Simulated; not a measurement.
# AlAsH₂ (triplet): PBE, r2SCAN, PBE0, B3LYP, wB97M-V, B2PLYP over vertical spin and charge gaps, cc-pVDZ, part 2 of 3

Gaussian basis; cc-pVDZ, all electrons in the functionals, frozen cores in the correlation of double hybrids and RPA.

## Step 16: PBE0, charge 1, quartet

in.yaml reads:

```yaml
crystal:
  periodic: [false, false, false]
  atoms:
    - {symbol: Al, position_ang: [0.036540, 0.000000, 1.832106]}
    - {symbol: As, position_ang: [-0.039784, 0.000000, -0.636952]}
    - {symbol: H, position_ang: [0.989539, 1.103858, -0.849067]}
    - {symbol: H, position_ang: [0.989541, -1.103856, -0.849067]}
basis:
  gaussian: {orbitals: cc-pVDZ}
total_charge: 1
magnetization: {spin_polarized: true, initial_magnetization: 3}
hamiltonian: {xc: {name: PBE0}}
output: {forces: true, orbitals: {seedname: orbitals}}
```

Started as:

```console
> dft run in.yaml --threads 1 --pin off --events-out ev --progress --plain --max-ram 2816MiB --backend cpu
```

What it wrote:

```text
Functional definition: PBE0
  name "PBE0"
  cite "Adamo & Barone, J. Chem. Phys. 110, 6158 (1999) doi:10.1063/1.478522"
  cite "Perdew, Burke & Ernzerhof, Phys. Rev. Lett. 77, 3865 (1996) doi:10.1103/PhysRevLett.77.3865"
  parent pbe
  parameter a = 0.25
  parameter kappa = 0.804
  parameter beta = 0.06672455060314922
  exchange = (1 - a)*pbe_x(kappa = kappa, mu = beta*pi^2/3) + a*exact_x
  correlation = pbe_c(beta = beta)
597 factors; integrals over basis functions are off by at most 1.2e-3 eV
mean field evaluation 1: about -67444.1672 eV, gradient 1.5e1 eV
mean field evaluation 2: about -67442.5314 eV, gradient 2.1e1 eV
mean field evaluation 4: about -67447.4346 eV, gradient 1.1e0 eV
mean field evaluation 8: about -67447.5086 eV, gradient 9.2e-2 eV
mean field evaluation 16: about -67447.5091 eV, gradient 2.0e-4 eV
mean field evaluation 32: about -67447.5091 eV, gradient 1.8e-7 eV
mean field -67447.50910837 eV, -2478.6502421689 hartree, gradient 1.6e-7 eV, S^2 3.753428; 1 other end points of the search recorded, 0 dependent functions left out
the calculation of the forces begins
reference -67447.50913512 eV, -2478.6502431521 hartree; 25, 22 occupied and 30, 33 virtual orbitals, 597 factors
Total energy: -67447.50913512 eV, -2478.6502431521 hartree
Atom 0 at     0.036540     0.000000     1.832106 Å, force    -0.689504    -0.000001     0.655107 eV/Å
Atom 1 at    -0.039784     0.000000    -0.636952 Å, force     1.714242     0.000002     0.836224 eV/Å
Atom 2 at     0.989539     1.103858    -0.849067 Å, force    -0.512369     0.308675    -0.745665 eV/Å
Atom 3 at     0.989541    -1.103856    -0.849067 Å, force    -0.512369    -0.308676    -0.745666 eV/Å
Dipole moment:     0.113537     0.000000     0.357183 e Å
```

Wall time 6 s (1 thread of AMD EPYC 7R13, shared host).

From the report: ⟨S²⟩ of the determinant 3.753 (pure quartet: 3.75).

From charge 0, triplet: +225.3 kcal/mol.

## Step 17: B3LYP, charge 0, triplet

in.yaml: that of step 16 with these lines changed.

```diff
@@ -9,5 +9,3 @@
   gaussian: {orbitals: cc-pVDZ}
-total_charge: 1
-magnetization: {spin_polarized: true, initial_magnetization: 3}
-hamiltonian: {xc: {name: PBE0}}
-output: {forces: true, orbitals: {seedname: orbitals}}
+magnetization: {spin_polarized: true, initial_magnetization: 2}
+hamiltonian: {xc: {name: B3LYP}}
```

Same command.

What it wrote, cut to the lines that bear on the results:

```text
Functional definition: B3LYP
  name "B3LYP"
  cite "Stephens, Devlin, Chabalowski & Frisch, J. Phys. Chem. 98, 11623 (1994) doi:10.1021/j100096a001"
  cite "Becke, Phys. Rev. A 38, 3098 (1988) doi:10.1103/PhysRevA.38.3098"
  cite "Lee, Yang & Parr, Phys. Rev. B 37, 785 (1988) doi:10.1103/PhysRevB.37.785"
  cite "Vosko, Wilk & Nusair, Can. J. Phys. 58, 1200 (1980) doi:10.1139/p80-159"
[...]
597 factors; integrals over basis functions are off by at most 1.2e-3 eV
[...]
mean field -67469.43453930 eV, -2479.4559868941 hartree, gradient 3.3e-6 eV, S^2 2.004827; 4 other end points of the search recorded, 0 dependent functions left out
reference -67469.43474181 eV, -2479.4559943360 hartree; 25, 23 occupied and 30, 32 virtual orbitals, 597 factors
Total energy: -67469.43474181 eV, -2479.4559943360 hartree
```

Run time: 4.3 s. Hardware: 1 thread of AMD EPYC 7R13, shared host.

From the report: ⟨S²⟩ of the determinant 2.005 (pure triplet: 2.00).

## Step 18: B3LYP, charge 0, singlet

in.yaml: that of step 17 with these lines changed.

```diff
@@ -9,3 +9,3 @@
   gaussian: {orbitals: cc-pVDZ}
-magnetization: {spin_polarized: true, initial_magnetization: 2}
+magnetization: {spin_polarized: true, initial_magnetization: 0}
 hamiltonian: {xc: {name: B3LYP}}
```

Same command.

What it wrote, cut to the lines that bear on the results:

```text
Functional definition: B3LYP
  name "B3LYP"
  cite "Stephens, Devlin, Chabalowski & Frisch, J. Phys. Chem. 98, 11623 (1994) doi:10.1021/j100096a001"
  cite "Becke, Phys. Rev. A 38, 3098 (1988) doi:10.1103/PhysRevA.38.3098"
  cite "Lee, Yang & Parr, Phys. Rev. B 37, 785 (1988) doi:10.1103/PhysRevB.37.785"
  cite "Vosko, Wilk & Nusair, Can. J. Phys. 58, 1200 (1980) doi:10.1139/p80-159"
[...]
597 factors; integrals over basis functions are off by at most 1.2e-3 eV
[...]
mean field -67471.06125327 eV, -2479.5157675298 hartree, gradient 1.5e-5 eV, S^2 0.000000; 2 other end points of the search recorded, 0 dependent functions left out
reference -67471.06145325 eV, -2479.5157748788 hartree; 24, 24 occupied and 31, 31 virtual orbitals, 597 factors
Total energy: -67471.06145325 eV, -2479.5157748788 hartree
```

Wall time 1.9 s (1 thread of AMD EPYC 7R13, shared host).

From the report: ⟨S²⟩ of the determinant 0.000 (pure singlet: 0.00).

From charge 0, triplet: -37.5 kcal/mol.

## Step 19: B3LYP, charge 0, quintet

in.yaml: that of step 18 with these lines changed.

```diff
@@ -9,3 +9,3 @@
   gaussian: {orbitals: cc-pVDZ}
-magnetization: {spin_polarized: true, initial_magnetization: 0}
+magnetization: {spin_polarized: true, initial_magnetization: 4}
 hamiltonian: {xc: {name: B3LYP}}
```

Same command.

What it wrote, cut to the lines that bear on the results:

```text
Functional definition: B3LYP
  name "B3LYP"
  cite "Stephens, Devlin, Chabalowski & Frisch, J. Phys. Chem. 98, 11623 (1994) doi:10.1021/j100096a001"
  cite "Becke, Phys. Rev. A 38, 3098 (1988) doi:10.1103/PhysRevA.38.3098"
  cite "Lee, Yang & Parr, Phys. Rev. B 37, 785 (1988) doi:10.1103/PhysRevB.37.785"
  cite "Vosko, Wilk & Nusair, Can. J. Phys. 58, 1200 (1980) doi:10.1139/p80-159"
[...]
597 factors; integrals over basis functions are off by at most 1.2e-3 eV
[...]
mean field -67465.25785917 eV, -2479.3024967301 hartree, gradient 3.0e-5 eV, S^2 6.002049; 0 other end points of the search recorded, 0 dependent functions left out
reference -67465.25806230 eV, -2479.3025041952 hartree; 26, 22 occupied and 29, 33 virtual orbitals, 597 factors
Total energy: -67465.25806230 eV, -2479.3025041952 hartree
```

It took 2.1 s on 1 thread of AMD EPYC 7R13, shared host.

From the report: ⟨S²⟩ of the determinant 6.002 (pure quintet: 6.00).

From charge 0, triplet: +96.3 kcal/mol.

## Step 20: B3LYP, charge 1, doublet

in.yaml: that of step 19 with these lines changed.

```diff
@@ -9,3 +9,4 @@
   gaussian: {orbitals: cc-pVDZ}
-magnetization: {spin_polarized: true, initial_magnetization: 4}
+total_charge: 1
+magnetization: {spin_polarized: true, initial_magnetization: 1}
 hamiltonian: {xc: {name: B3LYP}}
```

Launched as before.

What it wrote, cut to the lines that bear on the results:

```text
Functional definition: B3LYP
  name "B3LYP"
  cite "Stephens, Devlin, Chabalowski & Frisch, J. Phys. Chem. 98, 11623 (1994) doi:10.1021/j100096a001"
  cite "Becke, Phys. Rev. A 38, 3098 (1988) doi:10.1103/PhysRevA.38.3098"
  cite "Lee, Yang & Parr, Phys. Rev. B 37, 785 (1988) doi:10.1103/PhysRevB.37.785"
  cite "Vosko, Wilk & Nusair, Can. J. Phys. 58, 1200 (1980) doi:10.1139/p80-159"
[...]
597 factors; integrals over basis functions are off by at most 1.2e-3 eV
[...]
mean field -67463.55620075 eV, -2479.2399619368 hartree, gradient 5.5e-5 eV, S^2 0.759449; 0 other end points of the search recorded, 0 dependent functions left out
reference -67463.55640007 eV, -2479.2399692616 hartree; 24, 23 occupied and 31, 32 virtual orbitals, 597 factors
Total energy: -67463.55640007 eV, -2479.2399692616 hartree
```

Wall time 1.9 s (1 thread of AMD EPYC 7R13, shared host).

From the report: ⟨S²⟩ of the determinant 0.759 (pure doublet: 0.75).

From charge 0, triplet: +135.6 kcal/mol.

## Step 21: B3LYP, charge 1, quartet

in.yaml: that of step 20 with these lines changed.

```diff
@@ -10,3 +10,3 @@
 total_charge: 1
-magnetization: {spin_polarized: true, initial_magnetization: 1}
+magnetization: {spin_polarized: true, initial_magnetization: 3}
 hamiltonian: {xc: {name: B3LYP}}
```

Same command.

What it wrote, cut to the lines that bear on the results:

```text
Functional definition: B3LYP
  name "B3LYP"
  cite "Stephens, Devlin, Chabalowski & Frisch, J. Phys. Chem. 98, 11623 (1994) doi:10.1021/j100096a001"
  cite "Becke, Phys. Rev. A 38, 3098 (1988) doi:10.1103/PhysRevA.38.3098"
  cite "Lee, Yang & Parr, Phys. Rev. B 37, 785 (1988) doi:10.1103/PhysRevB.37.785"
  cite "Vosko, Wilk & Nusair, Can. J. Phys. 58, 1200 (1980) doi:10.1139/p80-159"
[...]
597 factors; integrals over basis functions are off by at most 1.2e-3 eV
[...]
mean field -67459.54630528 eV, -2479.0926009964 hartree, gradient 5.5e-6 eV, S^2 3.752527; 4 other end points of the search recorded, 0 dependent functions left out
reference -67459.54650982 eV, -2479.0926085128 hartree; 25, 22 occupied and 30, 33 virtual orbitals, 597 factors
Total energy: -67459.54650982 eV, -2479.0926085128 hartree
```

It took 5 s on 1 thread of AMD EPYC 7R13, shared host.

From the report: ⟨S²⟩ of the determinant 3.753 (pure quartet: 3.75).

From charge 0, triplet: +228.0 kcal/mol.

## Step 22: wB97M-V, charge 0, triplet

in.yaml: that of step 21 with these lines changed.

```diff
@@ -9,4 +9,4 @@
   gaussian: {orbitals: cc-pVDZ}
-total_charge: 1
-magnetization: {spin_polarized: true, initial_magnetization: 3}
-hamiltonian: {xc: {name: B3LYP}}
+magnetization: {spin_polarized: true, initial_magnetization: 2}
+hamiltonian: {xc: {name: wB97M-V}}
+output: {orbitals: {seedname: orbitals}}
```

Launched as before.

What it wrote, cut to the lines that bear on the results:

```text
Functional definition: wB97M-V
  name "wB97M-V"
  cite "Mardirossian & Head-Gordon, J. Chem. Phys. 144, 214110 (2016) doi:10.1063/1.4952647"
  cite "Becke, J. Chem. Phys. 107, 8554 (1997) doi:10.1063/1.475007"
  cite "Vydrov & Van Voorhis, J. Chem. Phys. 133, 244103 (2010) doi:10.1063/1.3521275"
  # Of w^i u^j: cxij and so on, Table III.
[...]
  gx(w, u) = 1 - cx + cx01*u + cx10*w
[...]
597 factors; integrals over basis functions are off by at most 1.2e-3 eV
185 factors; integrals over basis functions are off by at most 9.5e-6 eV
[...]
mean field -67463.49187886 eV, -2479.2375981510 hartree, gradient 4.4e-6 eV, S^2 2.006976; 1 other end points of the search recorded, 0 dependent functions left out
reference -67463.49191313 eV, -2479.2375994102 hartree; 25, 23 occupied and 30, 32 virtual orbitals, 597 factors
Total energy: -67463.49191313 eV, -2479.2375994102 hartree
```

It took 13 s on 1 thread of AMD EPYC 7R13, shared host; peak memory 0.27 GiB.

From the report: ⟨S²⟩ of the determinant 2.007 (pure triplet: 2.00).

## Step 23: wB97M-V, charge 0, singlet

in.yaml: that of step 22 with these lines changed.

```diff
@@ -9,3 +9,3 @@
   gaussian: {orbitals: cc-pVDZ}
-magnetization: {spin_polarized: true, initial_magnetization: 2}
+magnetization: {spin_polarized: true, initial_magnetization: 0}
 hamiltonian: {xc: {name: wB97M-V}}
```

Same command.

What it wrote, cut to the lines that bear on the results:

```text
Functional definition: wB97M-V
  name "wB97M-V"
  cite "Mardirossian & Head-Gordon, J. Chem. Phys. 144, 214110 (2016) doi:10.1063/1.4952647"
  cite "Becke, J. Chem. Phys. 107, 8554 (1997) doi:10.1063/1.475007"
  cite "Vydrov & Van Voorhis, J. Chem. Phys. 133, 244103 (2010) doi:10.1063/1.3521275"
  # Of w^i u^j: cxij and so on, Table III.
[...]
  gx(w, u) = 1 - cx + cx01*u + cx10*w
[...]
597 factors; integrals over basis functions are off by at most 1.2e-3 eV
185 factors; integrals over basis functions are off by at most 9.5e-6 eV
[...]
mean field -67465.36788779 eV, -2479.3065402075 hartree, gradient 7.7e-5 eV, S^2 0.000000; 0 other end points of the search recorded, 0 dependent functions left out
reference -67465.36792254 eV, -2479.3065414847 hartree; 24, 24 occupied and 31, 31 virtual orbitals, 597 factors
Total energy: -67465.36792254 eV, -2479.3065414847 hartree
```

Run time: 7 s. Hardware: 1 thread of AMD EPYC 7R13, shared host; peak memory 0.26 GiB.

From the report: ⟨S²⟩ of the determinant 0.000 (pure singlet: 0.00).

From charge 0, triplet: -43.3 kcal/mol.

## Step 24: wB97M-V, charge 0, quintet

in.yaml: that of step 23 with these lines changed.

```diff
@@ -9,3 +9,3 @@
   gaussian: {orbitals: cc-pVDZ}
-magnetization: {spin_polarized: true, initial_magnetization: 0}
+magnetization: {spin_polarized: true, initial_magnetization: 4}
 hamiltonian: {xc: {name: wB97M-V}}
```

Launched as before.

What it wrote, cut to the lines that bear on the results:

```text
Functional definition: wB97M-V
  name "wB97M-V"
  cite "Mardirossian & Head-Gordon, J. Chem. Phys. 144, 214110 (2016) doi:10.1063/1.4952647"
  cite "Becke, J. Chem. Phys. 107, 8554 (1997) doi:10.1063/1.475007"
  cite "Vydrov & Van Voorhis, J. Chem. Phys. 133, 244103 (2010) doi:10.1063/1.3521275"
  # Of w^i u^j: cxij and so on, Table III.
[...]
  gx(w, u) = 1 - cx + cx01*u + cx10*w
[...]
597 factors; integrals over basis functions are off by at most 1.2e-3 eV
185 factors; integrals over basis functions are off by at most 9.5e-6 eV
[...]
mean field -67459.28413945 eV, -2479.0829665796 hartree, gradient 3.9e-5 eV, S^2 6.001498; 0 other end points of the search recorded, 0 dependent functions left out
reference -67459.28417326 eV, -2479.0829678221 hartree; 26, 22 occupied and 29, 33 virtual orbitals, 597 factors
Total energy: -67459.28417326 eV, -2479.0829678221 hartree
```

It took 8.5 s on 1 thread of AMD EPYC 7R13, shared host; peak memory 0.26 GiB.

From the report: ⟨S²⟩ of the determinant 6.001 (pure quintet: 6.00).

From charge 0, triplet: +97.0 kcal/mol.

## Step 25: wB97M-V, charge 1, doublet

in.yaml: that of step 24 with these lines changed.

```diff
@@ -9,4 +9,5 @@
   gaussian: {orbitals: cc-pVDZ}
-magnetization: {spin_polarized: true, initial_magnetization: 4}
+total_charge: 1
+magnetization: {spin_polarized: true, initial_magnetization: 1}
 hamiltonian: {xc: {name: wB97M-V}}
-output: {orbitals: {seedname: orbitals}}
+output: {forces: true, orbitals: {seedname: orbitals}}
```

Launched as before.

What it wrote:

```text
Functional definition: wB97M-V
  name "wB97M-V"
  cite "Mardirossian & Head-Gordon, J. Chem. Phys. 144, 214110 (2016) doi:10.1063/1.4952647"
  cite "Becke, J. Chem. Phys. 107, 8554 (1997) doi:10.1063/1.475007"
  cite "Vydrov & Van Voorhis, J. Chem. Phys. 133, 244103 (2010) doi:10.1063/1.3521275"
  # Of w^i u^j: cxij and so on, Table III.
  parameter omega = 0.3/bohr
  parameter cx = 0.15
  parameter cx01 = 1.007
  parameter cx10 = 0.259
  parameter css00 = 0.443
  parameter css04 = -1.437
  parameter css10 = -4.535
  parameter css20 = -3.390
  parameter css43 = 4.278
  parameter cos00 = 1.000
  parameter cos10 = 1.358
  parameter cos20 = 2.924
  parameter cos21 = -8.812
  parameter cos60 = -1.390
  parameter cos61 = 9.142
  parameter b = 6.0
  parameter c = 0.01
  gx(w, u) = 1 - cx + cx01*u + cx10*w
  gss(w, u) = css00 + css04*u^4 + css10*w + css20*w^2 + css43*w^4*u^3
  gos(w, u) = cos00 + cos10*w + (cos20 + cos21*u)*w^2 + (cos60 + cos61*u)*w^6
  exchange = spin_sum(e_x_unif_sr(omega)*gx(b97_w, b97_u_x)) + cx*exact_x_sr(omega) + exact_x_lr(omega)
  correlation = spin_sum(e_c_pw_mod_same_spin*gss(b97_w, b97_u_same))
      + integral(e_c_pw_mod_opposite_spin*gos(b97_w_opposite, b97_u_opposite)) + vv10(b, c)
597 factors; integrals over basis functions are off by at most 1.2e-3 eV
185 factors; integrals over basis functions are off by at most 9.5e-6 eV
mean field evaluation 1: about -67455.8858 eV, gradient 1.3e1 eV
mean field evaluation 2: about -67457.2703 eV, gradient 9.4e0 eV
mean field evaluation 4: about -67457.8383 eV, gradient 3.9e-1 eV
mean field evaluation 8: about -67457.8607 eV, gradient 8.6e-2 eV
mean field evaluation 16: about -67457.8613 eV, gradient 5.3e-4 eV
mean field -67457.86133574 eV, -2479.0306795076 hartree, gradient 5.7e-5 eV, S^2 0.762213; 0 other end points of the search recorded, 0 dependent functions left out
the calculation of the forces begins
reference -67457.86137220 eV, -2479.0306808478 hartree; 24, 23 occupied and 31, 32 virtual orbitals, 597 factors
Total energy: -67457.86137220 eV, -2479.0306808478 hartree
Atom 0 at     0.036540     0.000000     1.832106 Å, force     0.165851     0.000000     0.790059 eV/Å
Atom 1 at    -0.039784     0.000000    -0.636952 Å, force    -0.096570    -0.000000    -1.143594 eV/Å
Atom 2 at     0.989539     1.103858    -0.849067 Å, force    -0.034641     0.017312     0.176767 eV/Å
Atom 3 at     0.989541    -1.103856    -0.849067 Å, force    -0.034641    -0.017312     0.176767 eV/Å
Dipole moment:     0.110781     0.000000     1.038627 e Å
```

Run time: 8.5 s. Hardware: 1 thread of AMD EPYC 7R13, shared host; peak memory 0.26 GiB.

From the report: ⟨S²⟩ of the determinant 0.762 (pure doublet: 0.75).

From charge 0, triplet: +129.8 kcal/mol.

## Step 26: wB97M-V, charge 1, quartet

in.yaml: that of step 25 with these lines changed.

```diff
@@ -10,3 +10,3 @@
 total_charge: 1
-magnetization: {spin_polarized: true, initial_magnetization: 1}
+magnetization: {spin_polarized: true, initial_magnetization: 3}
 hamiltonian: {xc: {name: wB97M-V}}
```

Same command.

What it wrote:

```text
Functional definition: wB97M-V
  name "wB97M-V"
  cite "Mardirossian & Head-Gordon, J. Chem. Phys. 144, 214110 (2016) doi:10.1063/1.4952647"
  cite "Becke, J. Chem. Phys. 107, 8554 (1997) doi:10.1063/1.475007"
  cite "Vydrov & Van Voorhis, J. Chem. Phys. 133, 244103 (2010) doi:10.1063/1.3521275"
  # Of w^i u^j: cxij and so on, Table III.
  parameter omega = 0.3/bohr
  parameter cx = 0.15
  parameter cx01 = 1.007
  parameter cx10 = 0.259
  parameter css00 = 0.443
  parameter css04 = -1.437
  parameter css10 = -4.535
  parameter css20 = -3.390
  parameter css43 = 4.278
  parameter cos00 = 1.000
  parameter cos10 = 1.358
  parameter cos20 = 2.924
  parameter cos21 = -8.812
  parameter cos60 = -1.390
  parameter cos61 = 9.142
  parameter b = 6.0
  parameter c = 0.01
  gx(w, u) = 1 - cx + cx01*u + cx10*w
  gss(w, u) = css00 + css04*u^4 + css10*w + css20*w^2 + css43*w^4*u^3
  gos(w, u) = cos00 + cos10*w + (cos20 + cos21*u)*w^2 + (cos60 + cos61*u)*w^6
  exchange = spin_sum(e_x_unif_sr(omega)*gx(b97_w, b97_u_x)) + cx*exact_x_sr(omega) + exact_x_lr(omega)
  correlation = spin_sum(e_c_pw_mod_same_spin*gss(b97_w, b97_u_same))
      + integral(e_c_pw_mod_opposite_spin*gos(b97_w_opposite, b97_u_opposite)) + vv10(b, c)
597 factors; integrals over basis functions are off by at most 1.2e-3 eV
185 factors; integrals over basis functions are off by at most 9.5e-6 eV
mean field evaluation 1: about -67451.4997 eV, gradient 1.1e1 eV
mean field evaluation 2: about -67452.8544 eV, gradient 7.9e0 eV
mean field evaluation 4: about -67453.5174 eV, gradient 1.2e0 eV
mean field evaluation 8: about -67453.6969 eV, gradient 2.0e-1 eV
mean field evaluation 16: about -67453.7015 eV, gradient 1.2e-3 eV
mean field evaluation 32: about -67453.7015 eV, gradient 1.9e-5 eV
mean field -67453.70151408 eV, -2478.8778088813 hartree, gradient 1.3e-7 eV, S^2 3.752538; 1 other end points of the search recorded, 0 dependent functions left out
the calculation of the forces begins
reference -67453.70154964 eV, -2478.8778101883 hartree; 25, 22 occupied and 30, 33 virtual orbitals, 597 factors
Total energy: -67453.70154964 eV, -2478.8778101883 hartree
Atom 0 at     0.036540     0.000000     1.832106 Å, force    -0.694160    -0.000001     0.571621 eV/Å
Atom 1 at    -0.039784     0.000000    -0.636952 Å, force     1.872315     0.000002     0.893074 eV/Å
Atom 2 at     0.989539     1.103858    -0.849067 Å, force    -0.589078     0.257799    -0.732347 eV/Å
Atom 3 at     0.989541    -1.103856    -0.849067 Å, force    -0.589077    -0.257800    -0.732347 eV/Å
Dipole moment:     0.103770     0.000000     0.362950 e Å
```

It took 22 s on 1 thread of AMD EPYC 7R13, shared host; peak memory 0.26 GiB.

From the report: ⟨S²⟩ of the determinant 3.753 (pure quartet: 3.75).

From charge 0, triplet: +225.8 kcal/mol.

## Step 27: B2PLYP, charge 0, triplet

in.yaml: that of step 26 with these lines changed.

```diff
@@ -9,5 +9,4 @@
   gaussian: {orbitals: cc-pVDZ}
-total_charge: 1
-magnetization: {spin_polarized: true, initial_magnetization: 3}
-hamiltonian: {xc: {name: wB97M-V}}
-output: {forces: true, orbitals: {seedname: orbitals}}
+magnetization: {spin_polarized: true, initial_magnetization: 2}
+hamiltonian: {xc: {name: B2PLYP}}
+correlation: {electrons: outside_noble_gas}
```

Launched as before.

What it wrote, cut to the lines that bear on the results:

```text
Functional definition: B2PLYP
  name "B2PLYP"
  cite "Grimme, J. Chem. Phys. 124, 034108 (2006) doi:10.1063/1.2148954"
  cite "Becke, Phys. Rev. A 38, 3098 (1988) doi:10.1103/PhysRevA.38.3098"
  cite "Lee, Yang & Parr, Phys. Rev. B 37, 785 (1988) doi:10.1103/PhysRevB.37.785"
[...]
597 factors; integrals over basis functions are off by at most 1.2e-3 eV
[...]
mean field -67451.47316523 eV, -2478.7959185715 hartree, gradient 5.9e-6 eV, S^2 2.011651; 2 other end points of the search recorded, 0 dependent functions left out
19 core orbitals not correlated: weight in the atoms' cores, before any rotation towards them, 1.000 or more for the frozen orbitals, at most 0.000 for the correlated occupied ones
reference -67451.47329408 eV, -2478.7959233066 hartree; 6, 4 occupied and 30, 32 virtual orbitals, 597 factors
second order -4.99893566 eV of doubles, -0.00000000 eV of singles
Total energy: -67452.82300671 eV, -2478.8455243309 hartree
```

Wall time 3.2 s (1 thread of AMD EPYC 7R13, shared host).

From the report: ⟨S²⟩ of the determinant 2.012 (pure triplet: 2.00).

(Part 2 of 3 ends here.)
